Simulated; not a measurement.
Molecular dynamics of Cs8In4Ag3Cl24, charge -1

input.yaml

```yaml
accuracy: low
crystal:
  lattice:
    - [10.6804, 0.0, 0.0]
    - [0.0, 10.6804, 0.0]
    - [0.0, 0.0, 10.6804]
  atoms:
    - { symbol: Cs, position: [0.72827377, 0.71788902, 0.75321685] }
    - { symbol: Cs, position: [0.22096003, 0.25406698, 0.25073402] }
    - { symbol: In, position: [-0.02048937, -0.00998663, -0.00351638] }
    - { symbol: Ag, position: [0.4509793, 0.48820905, 0.48578267] }
    - { symbol: Cl, position: [0.20964042, 0.52459697, 0.5017762] }
    - { symbol: Cl, position: [0.49247547, 0.49707047, 0.22979818] }
    - { symbol: Cl, position: [0.73716476, 0.51422926, 0.49800425] }
    - { symbol: Cl, position: [0.48793453, 0.24055379, 0.52992795] }
    - { symbol: Cl, position: [0.45607814, 0.74949239, 0.49291786] }
    - { symbol: Cl, position: [0.49146572, 0.50675782, 0.75205224] }
    - { symbol: Cs, position: [0.20775887, 0.26534609, 0.71642678] }
    - { symbol: Cs, position: [0.74880226, 0.73392229, 0.21516948] }
    - { symbol: In, position: [0.49330768, 0.49308535, -0.0198119] }
    - { symbol: Ag, position: [-0.05142494, -0.03501783, 0.51414792] }
    - { symbol: Cl, position: [0.71336478, -0.03407695, 0.52616981] }
    - { symbol: Cl, position: [-0.00236762, 0.00242946, 0.25317308] }
    - { symbol: Cl, position: [0.25854185, 0.00072111, 0.50691224] }
    - { symbol: Cl, position: [-0.02642723, 0.72733125, 0.49166323] }
    - { symbol: Cl, position: [-0.02544394, 0.24789722, 0.50589008] }
    - { symbol: Cl, position: [-0.02218135, -0.06616147, 0.75604846] }
    - { symbol: Cs, position: [0.24804184, 0.75475142, 0.24745347] }
    - { symbol: Cs, position: [0.74180196, 0.24016197, 0.75500609] }
    - { symbol: In, position: [0.48522577, -0.01161958, 0.4915053] }
    - { symbol: Cl, position: [0.7180408, 0.49151726, -0.00502683] }
    - { symbol: Cl, position: [-0.03310135, 0.5028959, 0.72886167] }
    - { symbol: Cl, position: [0.25667672, 0.47748579, -0.0049936] }
    - { symbol: Cl, position: [-0.03636893, 0.217596, -0.01874433] }
    - { symbol: Cl, position: [-0.00233128, 0.75180435, 0.01761651] }
    - { symbol: Cl, position: [-0.02422278, 0.48361838, 0.27481006] }
    - { symbol: Cs, position: [0.71571464, 0.25492898, 0.28137779] }
    - { symbol: Cs, position: [0.21231577, 0.70691404, 0.74806873] }
    - { symbol: In, position: [-0.0268834, 0.4850844, 0.49931906] }
    - { symbol: Ag, position: [0.47359609, -0.00400686, -0.01542149] }
    - { symbol: Cl, position: [0.2252377, -0.01392843, -0.04334452] }
    - { symbol: Cl, position: [0.47444132, 0.00251538, 0.72991771] }
    - { symbol: Cl, position: [0.74182468, 0.00238806, 0.01053316] }
    - { symbol: Cl, position: [0.4703602, 0.73895174, 0.01496388] }
    - { symbol: Cl, position: [0.51491496, 0.2517609, -0.00190544] }
    - { symbol: Cl, position: [0.52096038, -0.01327742, 0.25065042] }
total_charge: -1
basis:
  ecutwfc: 420.0
kpoints:
  mp_grid: { grid: [1, 1, 1] }
hamiltonian:
  xc: pbe
  dispersion: d3bj
scf:
  occupations: { method: fermi_dirac, width: 0.05 }
  lower_state_search: "off"
md:
  timestep: 2
  n_steps: 400
  ensemble: nvt_langevin
  temperature: 650.0
  initial_velocities: maxwell_boltzmann
  seed: 88239
  friction: 0.01
```

Run as:

```bash
$ dft run input.yaml --threads 4 --pin off --max-ram 10240MiB --backend cpu --events-out ev --progress --plain --runs-dir out
```

It goes on from the last frame of an earlier run, with new velocities.

Output, in part (step lines):

```
md step     0: t =     0.00 fs  T =   633.3 K  F+E_penalty+E_count = -116495.28065826 eV  E_kin = 3.192722 eV  (9 SCF iters)
md step     1: t =     2.00 fs  T =   648.5 K  F+E_penalty+E_count = -116495.28200339 eV  E_kin = 3.268994 eV  (7 SCF iters)
md step     2: t =     4.00 fs  T =   621.2 K  F+E_penalty+E_count = -116495.27163056 eV  E_kin = 3.131445 eV  (7 SCF iters)
md step     3: t =     6.00 fs  T =   572.6 K  F+E_penalty+E_count = -116495.25164305 eV  E_kin = 2.886607 eV  (7 SCF iters)
md step     4: t =     8.00 fs  T =   556.6 K  F+E_penalty+E_count = -116495.22346590 eV  E_kin = 2.806112 eV  (7 SCF iters)
md step     5: t =    10.00 fs  T =   553.0 K  F+E_penalty+E_count = -116495.19146948 eV  E_kin = 2.787627 eV  (5 SCF iters)
md step     6: t =    12.00 fs  T =   560.8 K  F+E_penalty+E_count = -116495.16343074 eV  E_kin = 2.826958 eV  (5 SCF iters)
md step     7: t =    14.00 fs  T =   556.8 K  F+E_penalty+E_count = -116495.13598475 eV  E_kin = 2.806679 eV  (5 SCF iters)
[... lines left out ...]
```

The steps, from the saved trajectory:

```tsv
time (fs)	T (K)	potential energy less start (eV)
0	633	0.000
26	520	0.250
52	542	0.071
78	542	0.180
104	532	0.629
130	558	0.667
156	503	0.835
182	714	0.351
208	665	0.772
234	723	0.792
260	596	1.267
286	632	1.194
312	612	1.526
338	712	1.203
364	595	1.644
390	709	1.096
416	649	0.703
442	579	0.779
468	787	0.545
494	638	0.705
520	525	0.892
546	543	0.854
572	574	0.846
598	484	1.332
624	612	1.333
650	670	0.845
676	598	1.067
702	600	1.006
728	665	0.793
754	603	0.690
780	596	0.655
```

All steps were run. A run of 0.8 ps of so small a system gives no equilibrium averages. Limits of this set-up: coarse k mesh, a small cell, in which the defect meets its images, low accuracy level, charged cell in a uniform background, uncorrected.

Mean squared displacements from the first frame to the last, about the centre of mass: Cs 0.17 Å², In 0.11 Å², Ag 0.20 Å², Cl 0.27 Å².

Last frame:

```xyz
39
Lattice="10.6804 0.0000 0.0000 0.0000 10.6804 0.0000 0.0000 0.0000 10.6804" Properties=species:S:1:pos:R:3
Cs 7.731 8.134 7.681
Cs 2.488 2.597 2.323
In -0.452 -0.057 -0.230
Ag 4.997 5.688 5.077
Cl 2.429 5.213 4.932
Cl 5.155 4.665 2.224
Cl 7.644 5.719 4.684
Cl 5.067 2.608 5.101
Cl 4.553 8.304 4.627
Cl 5.436 5.724 7.839
Cs 2.220 2.695 7.360
Cs 7.893 8.243 2.311
In 5.051 5.006 -0.330
Ag -0.307 -0.243 4.931
Cl 7.427 0.173 5.071
Cl -0.053 -0.267 2.439
Cl 2.247 0.479 5.138
Cl -0.033 7.830 4.856
Cl -0.541 2.799 5.319
Cl -0.288 -0.098 7.522
Cs 2.395 7.724 2.164
Cs 7.596 2.837 7.857
In 4.708 0.147 5.015
Cl 7.478 5.186 0.020
Cl -0.451 5.585 7.409
Cl 2.538 4.993 -0.667
Cl -0.555 2.312 -0.178
Cl -0.039 8.188 -0.252
Cl -0.022 5.366 2.478
Cs 7.766 2.261 2.670
Cs 2.085 7.915 7.987
In -0.399 5.468 4.823
Ag 4.973 -0.320 -0.437
Cl 2.256 0.151 -0.014
Cl 4.059 -0.104 7.739
Cl 7.648 -0.418 -0.397
Cl 4.926 7.783 0.170
Cl 5.104 2.458 -0.875
Cl 4.860 0.350 2.479
```

The run took 28 min on 4 threads of Arm Neoverse V1, on a shared host, peak memory 1.3 GiB.
